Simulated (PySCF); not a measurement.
# The bond of SrS, level by level

Aim: find the lowest electronic state of SrS, scan its bond at several levels of theory, and get bond length, wavenumber and dissociation energy from each curve.

Method: Sr x2c-TZVPPall, S x2c-TZVPPall, spin-free X2C with a Gaussian nucleus; program: PySCF 2.14.0.

## 1. Input

Settings of the job:

- atoms: Sr, S
- charge: 0
- basis: Sr x2c-TZVPPall, S x2c-TZVPPall
- Hamiltonian: spin-free X2C with a Gaussian nucleus
- basis functions: 121
- electrons treated: 54
- masses in u: 87.9056, 31.9721
- levels: PBE0, PBE, r²SCAN, PBEsol, TPSS, LDA, PW91, HSE06, HF, MP2, SCS-MP2, CCSD, CCSD(T)
- grid: 80 radial by 434 angular points
- occupations: held fixed by the projection of orbital angular momentum
- dissociation limit: Sr + S, each in its ground configuration
- starting distance in angstrom: 2.695
- values of 2S to try: 0, 2

Command:

```bash
> OMP_NUM_THREADS=2 python dia.py task.json out
```

After this run come: The PBE0 curve of the state that the search chose; Excited determinants; PBE; r²SCAN (meta-GGA); PBEsol (GGA); TPSS (meta-GGA); LDA (local density); PW91 (GGA); HSE06 (range-separated hybrid); RHF (mean field); Correlated methods on the Hartree–Fock reference.

What does the calculation give? Wanted: for each run, Re; ωe; De; μ.

The runs gave:

Lowest PBE0 solution found, without spin–orbit coupling: ¹Σ⁺ (singlet), closed shell. State 2 has its PBE0 minimum 0.90 eV higher. State 3 has its PBE0 minimum 0.91 eV higher, as a spin-mixed determinant (⟨S²⟩ = 1.01), so this is no gap between pure states. State 4 has its PBE0 minimum 1.33 eV higher. The other levels ran on the lowest alone.

```csv
level,Re (Å),ωe (cm⁻¹),De (eV),μ (D)
RHF,2.461,410,1.50,-13.45
RHF-MP2,2.430,396,3.36,n/a
RHF-SCS-MP2,2.441,392,3.16,n/a
RHF-CCSD,2.439,401,2.89,n/a
RHF-CCSD(T),2.451,383,3.14,n/a
LDA,2.406,405,4.46,-9.29
PBE,2.435,391,3.92,-9.48
PBEsol,2.416,401,4.20,-9.48
PW91,2.434,392,3.98,-9.50
TPSS,2.436,395,4.00,-9.94
r²SCAN,2.428,403,4.04,-10.38
PBE0,2.419,408,3.64,-10.63
HSE06,2.423,405,3.61,-10.52
measured,2.4405,388.38,n/a,n/a
```

De is counted to Sr + S in their ground configurations. A positive dipole means Sr(−)S(+).

Measured values: Huber and Herzberg, Constants of Diatomic Molecules, 1979.

Differences from the measured constants:

```csv
level,Re (mÅ),ωe (%)
RHF,+21,+5.5
RHF-MP2,-10,+2.1
RHF-SCS-MP2,0,+1.0
RHF-CCSD,-1,+3.2
RHF-CCSD(T),+10,-1.3
LDA,-34,+4.2
PBE,-6,+0.6
PBEsol,-24,+3.2
PW91,-6,+1.0
TPSS,-4,+1.8
r²SCAN,-13,+3.9
PBE0,-22,+5.1
HSE06,-17,+4.2
```

Judged by the measured constants: best bond length RHF-SCS-MP2 (0 mÅ), worst LDA (-34 mÅ); best wavenumber PBE (+0.6 %), worst RHF (+5.5 %). Of the levels with a De here, RHF gives the least (1.50 eV) and LDA the most (4.46 eV).

Correlated steps freeze 14 core orbitals. T1 is 0.025 near the minimum (highest on the curve 0.034), which may point to more than one leading configuration. Spin–orbit coupling is left out.

**Sources of the measured values.**

From Huber and Herzberg, Constants of Diatomic Molecules, 1979, for the gas: bond length Re 2.4405 Å; harmonic wavenumber ωe 388.38 cm⁻¹.
